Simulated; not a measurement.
# LiNbO2: field gradients as cell or settings change

Aim: follow the field gradients at the nuclei of LiNbO2 through further changes. The cell is a deposited structure from the Crystallography Open Database (COD). Planned: ions relaxed at fixed cell; a check of accuracy; functional r2SCAN at the relaxed positions; a check of chi_scale.

Computed with an electronic-structure code (DFT, PBE, plane-wave PAW, default files, scalar-relativistic, frozen cores, as far as a step names no other, unless a step's input says otherwise).

**1. Starting point**

The structure is hexagonal, space group P6_3/mmc (No. 194). Conventional cell: a = 2.921 Å, b = 2.921 Å, c = 10.459 Å, α = 90.00°, β = 90.00°, γ = 120.00°. Around Li (site symmetry -3m) lie 6 O at 2.16 Å. Nb (site symmetry -6m2) has 6 O at 2.11 Å as nearest neighbours. O (site symmetry 3m) is surrounded by 3 Nb at 2.11 Å and 3 Li at 2.16 Å.

Structure file:

```
Li Nb O
1.0
     2.92100    0.00000    0.00000
    -1.46050    2.52966    0.00000
     0.00000    0.00000   10.45900
Li Nb O
2 2 4
Cartesian
  0.0000 0.0000 0.0000
  0.0000 0.0000 5.2295
  0.0000 1.6864 7.8442
  1.4605 0.8432 2.6147
  0.0000 1.6864 1.3440
  1.4605 0.8432 6.5735
  0.0000 1.6864 3.8855
  1.4605 0.8432 9.1150
```

The earlier run gave: gap on the mesh 1.60 eV, largest force 1.314 eV/Å, pressure 6.6 GPa.

The printed gradients, by site:

| site | atoms | first shell | V_zz (10²¹ V/m²) | η | C_Q (MHz) |
| --- | --- | --- | --- | --- | --- |
| Li | 1, 2 | 6 O at 2.16 Å | 0.008 | 0.00 | -0.008 (⁷Li) |
| Nb | 3, 4 | 6 O at 2.11 Å | 4.56 | 0.00 | -35.3 (⁹³Nb) |
| O | 5, 6, 7, 8 | 3 Nb at 2.11 Å, 3 Li at 2.16 Å | -2.46 | 0.00 | 1.52 (¹⁷O) |

C_Q = eQV_zz/h, which is 24.18 MHz for Q = 1 b and V_zz = 10²¹ V/m²; η = (V_xx − V_yy)/V_zz. Q values from Pyykkö, Mol. Phys. 116, 1328 (2018).

**2. Ions relaxed at fixed cell**

File input.yaml:

```yaml
crystal:
  lattice:
    - [2.9209999115, 0.0, 0.0]
    - [-1.4604999557, 2.5296601278, 0.0]
    - [0.0, 0.0, 10.459]
  atoms:
    - { symbol: Li, position: [0.0, 0.0, 0.0] }
    - { symbol: Li, position: [0.0, 0.0, 0.5] }
    - { symbol: Nb, position: [0.3333333333, 0.6666666667, 0.75], spin: 2.0 }
    - { symbol: Nb, position: [0.6666666667, 0.3333333333, 0.25], spin: 2.0 }
    - { symbol: O, position: [0.3333333333, 0.6666666667, 0.1285] }
    - { symbol: O, position: [0.6666666667, 0.3333333333, 0.6285] }
    - { symbol: O, position: [0.3333333333, 0.6666666667, 0.3715] }
    - { symbol: O, position: [0.6666666667, 0.3333333333, 0.8715] }
magnetization:
  spin_polarized: true
kpoints:
  mp_grid: { grid: [12, 12, 3] }
scf:
  occupations: { method: fermi_dirac, width: 0.02 }
hamiltonian:
  xc: pbe
  pseudopotentials: { kind: paw, frozen_core: stored }
output:
  forces: true
  stress: true
  populations: true
  efg: { quadrupole_moments_barn: { Li: -0.0401, Nb: -0.32, O: -0.02558 } }
relax:
  f_tol: 0.02
  max_steps: 60
```

Launch:

```sh
$ dft run input.yaml --threads 1 --pin off --max-ram 3072MiB --backend cpu --events-out ev --progress --plain --runs-dir out
```

Output:

```text
Warning: output.stress: scf.convergence.dr2_threshold = 1e-7 eV (the SCF's general default) is looser than the 8e-10 eV advised for a printed stress (1e-10 eV for each atom of the cell: 8). What an SCF threshold leaves in a stress goes as its square root, and in the free energy as the threshold itself, and one threshold admits the most on a small cell: of the crystals measured, under no hybrid functional and no lock of the moments, on runs that ended without the residual-converged pass, on stresses that held no estimate of that error, the worst erred by over 100 MPa in a component at 1e-7 eV an atom and by under 5 at 1e-10. Every solve of this run answers to scf.convergence.dr2_threshold, and the tensor of one is reported: a single SCF on the reported geometry and on this run's grids (its basis.xc_grid and basis.ecutrho_ratio typed), with scf.convergence.dr2_threshold at 8e-10 eV or tighter, prints it and tightens no other solve. Else set scf.convergence.dr2_threshold to 8e-10 eV or tighter. The threshold is an SCF's pass mark: one that does not reach it within its budget of iterations ends unconverged, or closes short of it on a stop that the run arms, and scf.convergence.dr2_threshold's page says what that costs each kind of run
Warning: RAYON_NUM_THREADS=1 ignored (pool sized by the plan → 1); use --threads N
Nb: output.efg is read without spin–orbit coupling, which moves field gradients at and beside such atoms by some per cent and up to a factor of two; PAW files take it under magnetization.noncollinear and magnetization.spin_orbit
Engine: dft, x86_64-unknown-linux-gnu
Pseudopotentials: kind: paw
Pseudopotential: Li, paw, valence charge 3, recommended cutoff 420 eV (normal), Li.paw
Pseudopotential: Nb, paw, valence charge 13, recommended cutoff 420 eV (normal), Nb.paw
Pseudopotential: O, paw, valence charge 6, recommended cutoff 420 eV (normal), O.paw
Functional definition: PBE
  parameter kappa = 0.804
  parameter beta = 0.06672455060314922
  exchange = pbe_x(kappa = kappa, mu = beta*pi^2/3)
  correlation = pbe_c(beta = beta)
Crystal: 8 atoms, lattice volume = 77.283 Å³
Basis set: ecut = 420 eV, 1499 PW (Γ), exchange–correlation on 40×40×144 points (8 copies of the dense FFT grid, shifted against one another)
Bands: 38, of which v1, the nominal top of the filled ones, is band 28 counted from 1 (27 counted from 0)
Symmetry: 24 space group operations
Space group: P63/mmc (ITA 194), of the structure as read, at distance tolerance 4.3e-5 Å
Magnetic group: BNS 194.263 (UNI 1493), of the structure as read, at distance tolerance 4.3e-5 Å
k-points: 38 of 432
Non-local potential: Li, projectors of the file, l = 0: 3, l = 1: 2, l = 2: 1
Non-local potential: Nb, projectors of the file, l = 0: 3, l = 1: 2, l = 2: 2, l = 3: 1
Non-local potential: O, projectors of the file, l = 0: 2, l = 1: 2, l = 2: 1
PAW form: soft (Blöchl's): semilocal exchange-correlation on the pseudo side does not see the compensation charge
PAW one-centre angular grid: Li, 110 points (default); XC on 64 Gauss nodes
PAW one-centre angular grid: Nb, 590 points (default); XC on 64 Gauss nodes
PAW one-centre angular grid: O, 110 points (default); XC on 64 Gauss nodes
Initial density: superposition of atomic densities (chi_scale 0.1, normalization cell, long waves kept (reshape's long-wave potential 0.12 eV rms))
Starting moments: Σ|m| = 4 μB on 2 of 8 sites
Initial wavefunctions: pseudopotential atomic-orbital guess
Functional: x = pbe(κ = 0.804, μ = 0.2195149727645171), c = pbe(β = 0.06672455060314922)
iter 1 solved again at ethr=3.09e-3 eV; its pass at ethr=3.10e-3 eV (dr2=1.73e0 eV) is discarded
SCF iter   1: F=—  HF=-11790.093943 eV  |F-HF|=—  |Δ(HF+E_count)|=         —  Δρ=4.88e-2 (↑4.59e-2 ↓4.88e-2)  dr2=1.74e0  dr2_m=1.10e0  M=0.056 μB ∫|m|=1.302 μB  β_m=0.30  ethr=3.09e-3  ⟨swp⟩=1.0  Hψ=16290  notcnv=0
Mixer restart at iter 1: flushing history
preconditioner: auto → Kerker (q_TF=auto, 2.586 Å⁻¹)  [metal: Δε(μ)=0.027 eV  Ē_g=12.209 eV  σ=0.020 eV  W_gap=0.32  n_scr=26 (ndim 8)  ℏωp=25.3 eV  f_vac=0.000  D(μ)=0.52/eV (n_scr^D=2)]
spin=Collinear: Kerker preconditioning applied to the charge; magnetization (m = ρ↑ − ρ↓) channel mixes plain (no charge-response kernel on spin).
SCF iter   2: F=—  HF=-11791.209479 eV  |F-HF|=—  |Δ(HF+E_count)|=    1.12e0  Δρ=3.61e-2 (↑3.35e-2 ↓3.61e-2)  dr2=1.10e0  dr2_m=5.84e-1  M=0.002 μB ∫|m|=1.021 μB  β_m=0.65  ethr=3.09e-3  ⟨swp⟩=1.0  Hψ=2888  notcnv=0
preconditioner: auto → Resta (q_TF=auto, 2.586 Å⁻¹)  ε∞=5.3  [insulator: Δε(μ)=0.066 eV  Ē_g=12.249 eV  σ=0.020 eV  W_gap=0.51  n_scr=26 (ndim 8)  ℏωp=25.3 eV  f_vac=0.000  D(μ)=0.08/eV (n_scr^D=0)  ε∞_Penn≈5.3]
spin=Collinear: Resta preconditioning applied to the charge; magnetization (m = ρ↑ − ρ↓) channel mixes plain (no charge-response kernel on spin).
SCF iter   3: F=—  HF=-11792.769992 eV  |F-HF|=—  |Δ(HF+E_count)|=    1.56e0  Δρ=9.88e-3 (↑5.19e-3 ↓9.88e-3)  dr2=8.11e-2  dr2_m=2.80e-2  M=0.000 μB ∫|m|=0.213 μB  β_m=0.71  ethr=1.96e-3  ⟨swp⟩=2.6  Hψ=5297  notcnv=0  defer=41
SCF iter   4: F=—  HF=-11792.782650 eV  |F-HF|=—  |Δ(HF+E_count)|=         —  Δρ=5.21e-3 (↑5.21e-3 ↓2.02e-3)  dr2=1.80e-2  dr2_m=7.59e-3  M=0.000 μB ∫|m|=0.088 μB  β_m=0.71  ethr=1.45e-4  ⟨swp⟩=2.5  Hψ=5024  notcnv=0  defer=200
SCF iter   5: F=—  HF=-11792.786343 eV  |F-HF|=—  |Δ(HF+E_count)|=   3.69e-3  Δρ=1.61e-3 (↑1.61e-3 ↓8.57e-4)  dr2=1.98e-3  dr2_m=8.08e-4  M=0.000 μB ∫|m|=0.033 μB  β_m=0.84  ethr=3.21e-5  ⟨swp⟩=2.4  Hψ=4687  notcnv=0  defer=204
SCF iter   6: F=—  HF=-11792.787342 eV  |F-HF|=—  |Δ(HF+E_count)|=   9.99e-4  Δρ=1.55e-4 (↑1.33e-4 ↓1.55e-4)  dr2=4.81e-5  dr2_m=3.45e-6  M=0.000 μB ∫|m|=0.002 μB  β_m=0.92  ethr=3.54e-6  ⟨swp⟩=2.2  Hψ=4743  notcnv=0  defer=204
SCF iter   7: F=—  HF=-11792.787377 eV  |F-HF|=—  |Δ(HF+E_count)|=   3.49e-5  Δρ=5.42e-5 (↑4.57e-5 ↓5.42e-5)  dr2=7.07e-6  dr2_m=5.38e-8  M=0.000 μB ∫|m|=0.000 μB  β_m=0.96  ethr=8.59e-8  ⟨swp⟩=2.0  Hψ=4106  notcnv=0  defer=204
SCF iter   8: F=—  HF=-11792.787379 eV  |F-HF|=—  |Δ(HF+E_count)|=   1.58e-6  Δρ=1.60e-5 (↑1.29e-5 ↓1.60e-5)  dr2=4.50e-7  dr2_m=3.11e-8  M=0.000 μB ∫|m|=0.000 μB  β_m=0.98  ethr=1.26e-8  ⟨swp⟩=1.9  Hψ=8698  notcnv=0
SCF iter   9: F=-11792.787379 eV  HF=-11792.787379 eV  |F-HF|=4.57e-9  |Δ(HF+E_count)|=   4.08e-8  Δρ=2.85e-6 (↑2.85e-6 ↓2.70e-6)  dr2=1.04e-8  dr2_m=3.11e-9  M=0.000 μB ∫|m|=0.000 μB  ethr=8.04e-10  ⟨swp⟩=2.8  Hψ=5761  notcnv=0
WARN: the starting moments were not kept: the SCF closed with an absolute magnetisation of 5.6e-5 μB, where they sum to 4 μB in size (2 sites). That is at most 0.1 of that sum. Measured as dr2_m measures the in/out step, that magnetisation stands 4.6e-10 eV from none, at or under the dr2_threshold of 1.0e-5 eV: it is no larger than a step whose dr2_m would equal this threshold. The system may hold no moment; this SCF shows only that its start led to no more than that. To try another start: raise the starting moments (crystal.atoms[].spin, magnetization.per_species, magnetization.initial_magnetization, or on a non-collinear deck that types none of these the spinor_matrix: blocks that start its atoms; where the total moment is fixed, keep their sum and leave initial_magnetization as it is; typed ones take the place of any that the run laid by itself, positive ones on a crystal's lanthanoids without a Hubbard term where scf.initial_density.shell_occupations: [] is typed) or, if the notice of its spin-set hold's release reads "site moments contracting" or "site moments show no strong build", lengthen the hold (scf.mixing.spin_hold: { on: { confirm: 4 } }). Each may lead to a state that holds a moment. A second SCF, from the converged charge density, with the starting moments and any scf.initial_density.shell_occupations laid on it anew, would have followed, and was not run: the deck does not ask for one (magnetization.retry_lost_moments is false, the default). To let it run, set magnetization.retry_lost_moments: true and run the deck again, where that key's refused combinations let it; where memory then withholds it, that run's warning says so.
SCF 1 converged in 9 iterations: F = -11792.787379 eV  dr2 = 1.04e-8
relax step   1: F+E_penalty+E_count = -11792.78737861 eV  Δ(F+E_penalty+E_count) = +0.000e0 eV  max|allowed force component| = 1.314e0 eV/Å  Δτ_max = 0.0000 Å  (9 SCF iters, dr2 threshold 1.00e-5 eV, accepted)
[... 14 lines left out ...]
relax step   2: F+E_penalty+E_count = -11792.93001757 eV  Δ(F+E_penalty+E_count) = -1.426e-1 eV  max|allowed force component| = 1.647e-2 eV/Å  Δτ_max = 0.0545 Å  (6 SCF iters, dr2 threshold 1.00e-4 eV, accepted)
[... 10 lines left out ...]
relax step   3: F+E_penalty+E_count = -11792.93002732 eV  Δ(F+E_penalty+E_count) = -9.745e-6 eV  max|allowed force component| = 1.586e-2 eV/Å  Δτ_max = 0.0000 Å  (5 SCF iters, accepted)
NSCF: frozen V_eff on 38 k-points
the band table was solved once a step of the walk had ended and its energy, with any forces and stress, was formed, with the checks that follow a solve (12860 applications of the Hamiltonian). They found nothing against the state; the energy, forces and stress were not computed again (output.eigenvalues in the input reference)
SCF converged after 5 iterations
Magnetization: 0.0000 μB (28.0000 up, 28.0000 down)
Absolute magnetization: 0.0000 μB (∫|ρ↑−ρ↓|, with the PAW one-centre terms)
Spin contamination: 0.0000 ħ² per cell (⟨S²⟩ above its minimum at these occupations)
Per-site moments (μB) at R_I (Å): [(-1.468370215951527e-12, 0.8757035928152328), (-1.468395367814469e-12, 0.8757035928152328), (-7.55250218992267e-10, 0.884760211023779), (-7.552502100281457e-10, 0.884760211023779), (6.640813108528847e-10, 0.8757035928152328), (6.640813275572017e-10, 0.8757035928152328), (6.640813494334294e-10, 0.8757035928152328), (6.640813458740221e-10, 0.8757035928152329)]
Free energy (F): -11792.930027 eV
Harris-Foulkes:  -11792.930027 eV  (|F-HF|=3.34e-9)
Internal energy: -11792.930027 eV  (E = F + TS)
E sigma→0 (E₀):  -11792.930027 eV
Fermi energy:    14.129038 eV
--- Per-component energies (eV) ---
  E_band       = -337.755372
  E_kinetic    = 1541.472500
  E_local      = -3260.426637  (includes V_loc(G=0)·N_el)
  E_nonlocal   = 360.957313
  E_hartree    = 1119.048809
  E_xc         = -672.363367
  E_vxc        = -836.576347  (∫ρ·V_xc dr)
  E_paw        = -6819.805211  (= ΣΔE_a)
  E_vpaw       = -381.290162  (= ΣTr[D̂ρ^β])
  E_aug_tail   = 0.009858  (compensation charges beyond the density's cutoff)
  E_ewald      = -4061.823293
  E_smearing   = -0.000000  (= −TS)
  E_closure    = 0.000000  (closes the sum)
  Σ components = -11792.930027   (vs F -11792.930027, Δ=0.00e0)
--- Forces (eV/Å), atoms counted from 1 ---
  atom   1  Li    -0.00000000    -0.00000000    -0.00000000
  atom   2  Li    -0.00000000     0.00000000     0.00000000
  atom   3  Nb     0.00000000    -0.00000000     0.00000000
  atom   4  Nb    -0.00000000     0.00000000     0.00000000
  atom   5  O     -0.00000000     0.00000000    -0.01586039
  atom   6  O     -0.00000000    -0.00000000    -0.01586039
  atom   7  O      0.00000000     0.00000000     0.01586039
  atom   8  O     -0.00000000    -0.00000000     0.01586039
  max |Σ_I F_I| component: 9.25e-17 eV/Å
--- Stress (GPa, compression-positive) ---
        0.194876       0.000000       0.000000
       -0.000000       0.194876       0.000000
        0.000000       0.000000       1.817600
  P = ⅓ Tr σ = 0.7358 GPa (7.358 kbar)
--- PAW observables at the nuclei: V_zz in 10²¹ V/m², potentials from the cell's mean, atoms counted from 1 ---
  atom   1  Li V_zz =    +0.023648   η = 0.0000   by run symmetry: allowed   C_q = -0.0229 MHz
            electrostatic potential = -175.272121 V   contact ρ = 94.435298 e/Å³   contact ρ_s (e/Å³): all electrons -0.000000, valence -0.000000
  atom   2  Li V_zz =    +0.023648   η = 0.0000   by run symmetry: allowed   C_q = -0.0229 MHz
            electrostatic potential = -175.272121 V   contact ρ = 94.435298 e/Å³   contact ρ_s (e/Å³): all electrons -0.000000, valence -0.000000
  atom   3  Nb V_zz =    +4.154328   η = 0.0000   by run symmetry: allowed   C_q = -32.1444 MHz
            electrostatic potential = -6137.912654 V   contact ρ = 540904.191526 e/Å³   contact ρ_s (e/Å³): all electrons -0.000000, valence -0.000001
  atom   4  Nb V_zz =    +4.154328   η = 0.0000   by run symmetry: allowed   C_q = -32.1444 MHz
            electrostatic potential = -6137.912654 V   contact ρ = 540904.191526 e/Å³   contact ρ_s (e/Å³): all electrons -0.000000, valence -0.000001
  atom   5  O  V_zz =    -1.839073   η = 0.0000   by run symmetry: allowed   C_q = +1.1375 MHz
            electrostatic potential = -626.843448 V   contact ρ = 2156.779224 e/Å³   contact ρ_s (e/Å³): all electrons -0.000000, valence +0.000000
  atom   6  O  V_zz =    -1.839073   η = 0.0000   by run symmetry: allowed   C_q = +1.1375 MHz
            electrostatic potential = -626.843448 V   contact ρ = 2156.779224 e/Å³   contact ρ_s (e/Å³): all electrons -0.000000, valence +0.000000
  atom   7  O  V_zz =    -1.839073   η = 0.0000   by run symmetry: allowed   C_q = +1.1375 MHz
            electrostatic potential = -626.843448 V   contact ρ = 2156.779224 e/Å³   contact ρ_s (e/Å³): all electrons -0.000000, valence +0.000000
  atom   8  O  V_zz =    -1.839073   η = 0.0000   by run symmetry: allowed   C_q = +1.1375 MHz
            electrostatic potential = -626.843448 V   contact ρ = 2156.779224 e/Å³   contact ρ_s (e/Å³): all electrons -0.000000, valence +0.000000
--- Band table (eV; the first three rows and the last of 76) ---
  k-point 0 ↑: bands = ["-42.5068", "-42.5068", "-32.5654", "-32.5651", "-18.8784", "-18.8773", "-17.9817", "-17.9817", "-17.9817", "-17.9817", "-7.0710", "-6.8850", "-5.9077", "-5.6715", "5.3801", "6.3111", "8.1314", "8.2363", "8.2363", "8.2765", "8.2765", "8.9321", "8.9321", "9.0152", "9.0152", "9.7169", "12.9185", "13.3335", "14.9563", "14.9563", "15.0398", "15.0398", "16.2404", "16.2404", "16.2486", "16.2829", "16.3337", "16.3337"]
[... 3 lines left out ...]
--- Relaxed structure (3 steps of the walk, 3 accepted, 0 SCFs on fresh bases) ---
  F+E_penalty+E_count = -11792.93002732 eV   max|allowed force component| = 1.586e-2 eV/Å
  atoms:
    - { symbol: Li, position: [9.179180293742198e-35, -8.723680716668118e-36, 3.317188021755057e-19] }
    - { symbol: Li, position: [3.1966291196055515e-36, -1.419580771336987e-34, 0.5] }
    - { symbol: Nb, position: [0.33333333333333337, 0.6666666666666666, 0.75] }
    - { symbol: Nb, position: [0.6666666666666667, 0.3333333333333333, 0.25] }
    - { symbol: O, position: [0.33333333333333337, 0.6666666666666666, 0.1232868518404382] }
    - { symbol: O, position: [0.6666666666666667, 0.3333333333333333, 0.6232868518404382] }
    - { symbol: O, position: [0.33333333333333337, 0.6666666666666666, 0.3767131481595618] }
    - { symbol: O, position: [0.6666666666666667, 0.3333333333333333, 0.8767131481595617] }
--- Löwdin populations: 8 sites ---
  site symbol       q [e]    m [muB]
     0     Li      2.2619     0.0000
     1     Li      2.2619     0.0000
     2     Nb     12.1277    -0.0000
     3     Nb     12.1277    -0.0000
     4      O      6.7293     0.0000
     5      O      6.7293     0.0000
     6      O      6.7293     0.0000
     7      O      6.7293     0.0000
  spilling = 0.005418 (of n_electrons = 56.000000)
```

It took 1.9 min on 1 thread of Intel Xeon at 2.50GHz (Skylake/Cascade Lake), shared host; peak memory 0.52 GiB.

Relaxation path:

| step | energy change (eV) | largest force component (eV/Å) |
| --- | --- | --- |
| 1 | 0.0000 | 1.314 |
| 2 | -0.1426 | 0.016 |
| 3 | -0.1426 | 0.016 |

Largest displacement: 0.055 Å (atom 7 and its like, O); mean 0.027 Å.

The run ends with gap on the mesh 1.62 eV, largest force 0.016 eV/Å, pressure 0.7 GPa.

Beside the values of step 1 (V_zz in 10²¹ V/m²):

| site | atoms | V_zz, step 1 | V_zz, step 2 | η, step 1 | η, step 2 |
| --- | --- | --- | --- | --- | --- |
| Li | 1, 2 | 0.008 | 0.024 | 0.00 | 0.00 |
| Nb | 3, 4 | 4.56 | 4.15 | 0.00 | 0.00 |
| O | 5, 6, 7, … | -2.46 | -1.84 | 0.00 | 0.00 |

The printed gradients, by site:

| site | atoms | first shell | V_zz (10²¹ V/m²) | η | C_Q (MHz) |
| --- | --- | --- | --- | --- | --- |
| Li | 1, 2 | 6 O at 2.12 Å | 0.024 | 0.00 | -0.023 (⁷Li) |
| Nb | 3, 4 | 6 O at 2.14 Å | 4.15 | 0.00 | -32.1 (⁹³Nb) |
| O | 5, 6, 7, 8 | 3 Li at 2.12 Å, 3 Nb at 2.14 Å | -1.84 | 0.00 | 1.14 (¹⁷O) |

Direction of the V_zz axis (Cartesian unit vector):

| site | atom | x | y | z |
| --- | --- | --- | --- | --- |
| Nb | 3 | 0.00 | 0.00 | 1.00 |
| O | 5 | 0.00 | 0.00 | 1.00 |

The sizes of the gradients above 0.15 moved by 25 % at O (-2.46 to -1.84). With rigid cores the core electrons don't respond to the crystal's field.

[end of part 1 of 4]
